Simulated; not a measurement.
# CH4FGaOS: trial inputs and their diagnosis

Aim: try 3 inputs for CH4FGaOS as typed, read how each ends, and find what has to change.

Program: an electronic-structure code, Gaussian basis. Level of theory: the settings change from run to run. These are calculated values, not measurements.

## Step 1: The geometry

An earlier PBE0-D4 in a triple-zeta def2 set relaxation fixed the geometry.

SMILES `C[S][Ga]([OH])[F]`, 9 atoms, charge 0, spin multiplicity 1.

Atoms are counted from 1 here; the program's logs count them from 0.

Bond lengths: C1–S2 1.824 Å, C1–H6 1.088 Å, C1–H7 1.090 Å, C1–H8 1.088 Å, S2–Ga3 2.163 Å, Ga3–O4 1.775 Å, Ga3–F5 1.751 Å, O4–H9 0.961 Å. Angles: S2–C1–H6 111.4°, S2–C1–H7 105.8°, S2–C1–H8 111.4°, H6–C1–H7 109.2°, H6–C1–H8 109.9°, H7–C1–H8 109.2°, C1–S2–Ga3 99.6°, S2–Ga3–O4 122.2°, S2–Ga3–F5 121.6°, O4–Ga3–F5 116.1°, Ga3–O4–H9 112.8°.

## Step 2: Attempt 1

File in.yaml:

```yaml
crystal:
  periodic: [false, false, false]
  atoms:
    - {symbol: C, position_ang: [1.444740, 0.105079, 0.823270]}
    - {symbol: S, position_ang: [0.689448, 1.429224, -0.193931]}
    - {symbol: Ga, position_ang: [-1.063099, 0.368806, -0.887804]}
    - {symbol: O, position_ang: [-1.395580, -1.361544, -0.217964]}
    - {symbol: F, position_ang: [-2.281722, 0.919902, -2.129170]}
    - {symbol: H, position_ang: [0.826227, 0.007316, 1.536444]}
    - {symbol: H, position_ang: [2.408516, 0.592142, 1.372032]}
    - {symbol: H, position_ang: [1.668065, -0.776825, 0.281574]}
    - {symbol: H, position_ang: [-2.062950, -1.704899, -0.701247]}
basis:
  gaussian: {orbitals: 6-31G, final_grid: {core_spheres: 20, valence_spheres: 16, degree: 47}}
hamiltonian: {xc: {name: wB97X-V}}
accuracy: high
relax: {f_tol: 0.001, max_steps: 3}
output: {forces: true}
```

On the command line:

```bash
$ dft run in.yaml --threads 4 --pin off --events-out ev --progress --plain --max-ram 10444MiB
```

What it wrote:

```text
Functional definition: wB97X-V
  name "wB97X-V"
  cite "Mardirossian & Head-Gordon, Phys. Chem. Chem. Phys. 16, 9904 (2014) doi:10.1039/C3CP54374A"
  cite "Becke, J. Chem. Phys. 107, 8554 (1997) doi:10.1063/1.475007"
  cite "Vydrov & Van Voorhis, J. Chem. Phys. 133, 244103 (2010) doi:10.1063/1.3521275"
  parameter omega = 0.3/bohr
  parameter cx = 0.167
  parameter cx1 = 0.603
  parameter cx2 = 1.194
  parameter css0 = 0.556
  parameter css1 = -0.257
  parameter cos0 = 1.219
  parameter cos1 = -1.850
  parameter b = 6.0
  parameter c = 0.01
  exchange = spin_sum(e_x_unif_sr(omega)*poly(b97_u_x, 1 - cx, cx1, cx2)) + cx*exact_x_sr(omega) + exact_x_lr(omega)
  correlation = spin_sum(e_c_pw_same_spin*poly(b97_u_same, css0, css1))
      + integral(e_c_pw_opposite_spin*poly(b97_u_opposite, cos0, cos1)) + vv10(b, c)
1724 factors; integrals over basis functions are off by at most 3.0e-9 eV
387 factors; integrals over basis functions are off by at most 6.9e-10 eV
mean field evaluation 1: about -69054.2390 eV, gradient 5.9e1 eV
mean field evaluation 2: about -69051.8691 eV, gradient 7.5e1 eV
mean field evaluation 4: about -69060.8698 eV, gradient 2.3e0 eV
mean field evaluation 8: about -69060.9213 eV, gradient 2.2e-1 eV
mean field evaluation 16: about -69060.9216 eV, gradient 9.8e-5 eV
mean field -69060.92157917 eV, -2537.9420568607 hartree, gradient 1.2e-8 eV, S^2 0.000000; 0 other end points of the search recorded, 0 dependent functions left out
the calculation of the forces begins
reference -69060.92157895 eV, -2537.9420568524 hartree; 37, 37 occupied and 40, 40 virtual orbitals, 1724 factors
relax step   1: F+E_penalty+E_count = -69060.92157917 eV  Δ(F+E_penalty+E_count) = +0.000e0 eV  max|allowed force component| = 6.658e0 eV/Å  Δτ_max = 0.0000 Å  (37 SCF iters, accepted)
these checks for a lower state are left out or cut short: starts, cluster_reference, orbital_swaps, neighbouring_geometries, increment
1730 factors; integrals over basis functions are off by at most 3.4e-9 eV
387 factors; integrals over basis functions are off by at most 8.7e-10 eV
mean field evaluation 32: about -69062.1180 eV, gradient 1.7e-8 eV
mean field -69062.11801602 eV, -2537.9860251039 hartree, gradient 6.1e-8 eV, S^2 0.000000; 0 other end points of the search recorded, 0 dependent functions left out
the calculation of the forces begins
reference -69062.11801580 eV, -2537.9860250956 hartree; 37, 37 occupied and 40, 40 virtual orbitals, 1730 factors
relax step   2: F+E_penalty+E_count = -69062.11801602 eV  Δ(F+E_penalty+E_count) = -1.196e0 eV  max|allowed force component| = 1.717e0 eV/Å  Δτ_max = 0.1515 Å  (47 SCF iters, accepted)
these checks for a lower state are left out or cut short: starts, cluster_reference, orbital_swaps, neighbouring_geometries, increment
1731 factors; integrals over basis functions are off by at most 4.1e-9 eV
387 factors; integrals over basis functions are off by at most 9.1e-10 eV
mean field -69062.21618290 eV, -2537.9896326703 hartree, gradient 6.3e-8 eV, S^2 0.000000; 0 other end points of the search recorded, 0 dependent functions left out
the calculation of the forces begins
reference -69062.21618268 eV, -2537.9896326621 hartree; 37, 37 occupied and 40, 40 virtual orbitals, 1731 factors
relax step   3: F+E_penalty+E_count = -69062.21618290 eV  Δ(F+E_penalty+E_count) = -9.817e-2 eV  max|allowed force component| = 1.222e0 eV/Å  Δτ_max = 0.1263 Å  (46 SCF iters, accepted)
Error: geometry relaxation did not converge after 3 steps: max|allowed force component| = 1.22e0 eV/Å (threshold 1.0e-3). Raise `relax.max_steps` over both its present limit and 3, loosen `relax.f_tol`, or start from a geometry closer to equilibrium. Where this run's directory can be resumed (`checkpoint.write`), a resume goes on for up to `relax.max_steps` more
```

Wall time 31 s (4 threads of Intel Xeon 6975P-C, shared host).

**Diagnosis.** The run did not converge. The relaxation is allowed too few steps for its threshold. The start was also shaken off the relaxed geometry, so there is far to go. To mend it, raise relax.max_steps.

## Step 3: Attempt 2

File in.yaml:

```yaml
crystal:
  periodic: [false, false, false]
  atoms:
    - {symbol: C, position_ang: [1.297804, 0.204045, 0.825260]}
    - {symbol: h, position_ang: [0.622232, 1.333794, -0.215612]}
    - {symbol: Ga, position_ang: [-0.964314, 0.306248, -0.838752]}
    - {symbol: O, position_ang: [-1.280315, -1.209220, -0.317702]}
    - {symbol: F, position_ang: [-2.013427, 0.927434, -1.892253]}
    - {symbol: H, position_ang: [0.675410, -0.016798, 1.577266]}
    - {symbol: H, position_ang: [2.123130, 0.634697, 1.196987]}
    - {symbol: H, position_ang: [1.554211, -0.632346, 0.339045]}
    - {symbol: H, position_ang: [-2.014723, -1.547845, -0.674239]}
basis:
  gaussian: {orbitals: cc-pVTZ}
hamiltonian: {xc: {name: r2SCAN}}
scf: {lower_state_search: full}
```

Launched as before.

What it wrote:

```text
Error: YAML parse error: error: line 5 column 16: `h` is not an element symbol (H … Og, case-exact)
 --> <input>:5:16
  |
3 |   atoms:
4 |     - {symbol: C, position_ang: [1.297804, 0.204045, 0.825260]}
5 |     - {symbol: h, position_ang: [0.622232, 1.333794, -0.215612]}
  |                ^ `h` is not an element symbol (H … Og, case-exact)
6 |     - {symbol: Ga, position_ang: [-0.964314, 0.306248, -0.838752]}
7 |     - {symbol: O, position_ang: [-1.280315, -1.209220, -0.317702]}
  |
```

Run time: 0.05 s. Hardware: 4 threads of Intel Xeon 6975P-C, shared host.

What is wrong: Refused before any calculation. An element symbol is wrong. Its coordinates are also moved off the relaxed structure (shortest distance 0.88 Å, against 0.96 Å), and have to be restored too. Cure: correct the symbol.

## Step 4: Attempt 3

File in.yaml:

```yaml
crystal:
  periodic: [false, false, false]
  atoms:
    - {symbol: C, position_ang: [1.389458, 0.119664, 0.690483]}
    - {symbol: S, position_ang: [0.529841, 1.643704, -0.431353]}
    - {symbol: Ga, position_ang: [-1.060571, 0.151256, -0.880196]}
    - {symbol: O, position_ang: [-1.263901, -1.402956, -0.374596]}
    - {symbol: F, position_ang: [-2.177674, 1.201590, -1.939626]}
    - {symbol: H, position_ang: [0.763934, -0.002875, 1.580922]}
    - {symbol: H, position_ang: [2.002618, -0.515620, 0.185173]}
    - {symbol: H, position_ang: [1.702618, -0.815620, 0.185173]}
    - {symbol: H, position_ang: [-2.068048, -1.535698, -0.543390]}
basis:
  gaussian: {orbitals: STO-3G, final_grid: {core_spheres: 8, valence_spheres: 7, degree: 23}}
hamiltonian: {xc: {name: PBE-QIDH}}
```

Launched as before.

What it wrote (excerpt; [...] marks lines left out):

```text
Functional definition: PBE-QIDH
  name "PBE-QIDH"
  cite "Brémond, Sancho-García, Pérez-Jiménez & Adamo, J. Chem. Phys. 141, 031101 (2014) doi:10.1063/1.4890314"
  cite "Perdew, Burke & Ernzerhof, Phys. Rev. Lett. 77, 3865 (1996) doi:10.1103/PhysRevLett.77.3865"
[...]
548 factors; integrals over basis functions are off by at most 3.7e-5 eV
[...]
mean field -68214.58433933 eV, -2506.8397369643 hartree, gradient 3.4e-6 eV, S^2 0.000000; 0 other end points of the search recorded, 0 dependent functions left out; unrestricted orbitals would lower it
17 core orbitals not correlated: weight in the atoms' cores, before any rotation towards them, 1.000 or more for the frozen orbitals, at most 0.000 for the correlated occupied ones
reference -68214.58434521 eV, -2506.8397371804 hartree; 20, 20 occupied and 9, 9 virtual orbitals, 548 factors
second order -7.04809743 eV of doubles, -0.00000000 eV of singles
Total energy: -68216.93371102 eV, -2506.9260747815 hartree
```

It took 0.3 s on 4 threads of Intel Xeon 6975P-C, shared host.

**Diagnosis.** The run converged, but a converged run isn't a right one. One atom was put on top of another. The shortest distance is 0.42 Å (H7–H8), against 0.96 Å in the relaxed molecule. Its coordinates are also moved off the relaxed structure (shortest distance 0.42 Å, against 0.96 Å), and have to be restored too. Its energy is no property of the relaxed molecule. Cure: restore the atom's position.

## Step 5: How the tries ended

| attempt | level | ended | cause | time |
| --- | --- | --- | --- | --- |
| 1 | wB97X-V/6-31G | not converged | the relaxation is allowed too few steps for its threshold | 31 s |
| 2 | r2SCAN/cc-pVTZ | refused | an element symbol is wrong | 0.05 s |
| 3 | PBE-QIDH/STO-3G | converged | one atom was put on top of another | 0.3 s |

1 not converged, 1 refused, 1 converged. A refusal costs next to no computing time. The dangerous case is the input that converges on a wrong geometry, charge, spin, basis or grid: often only a look at the input shows it.
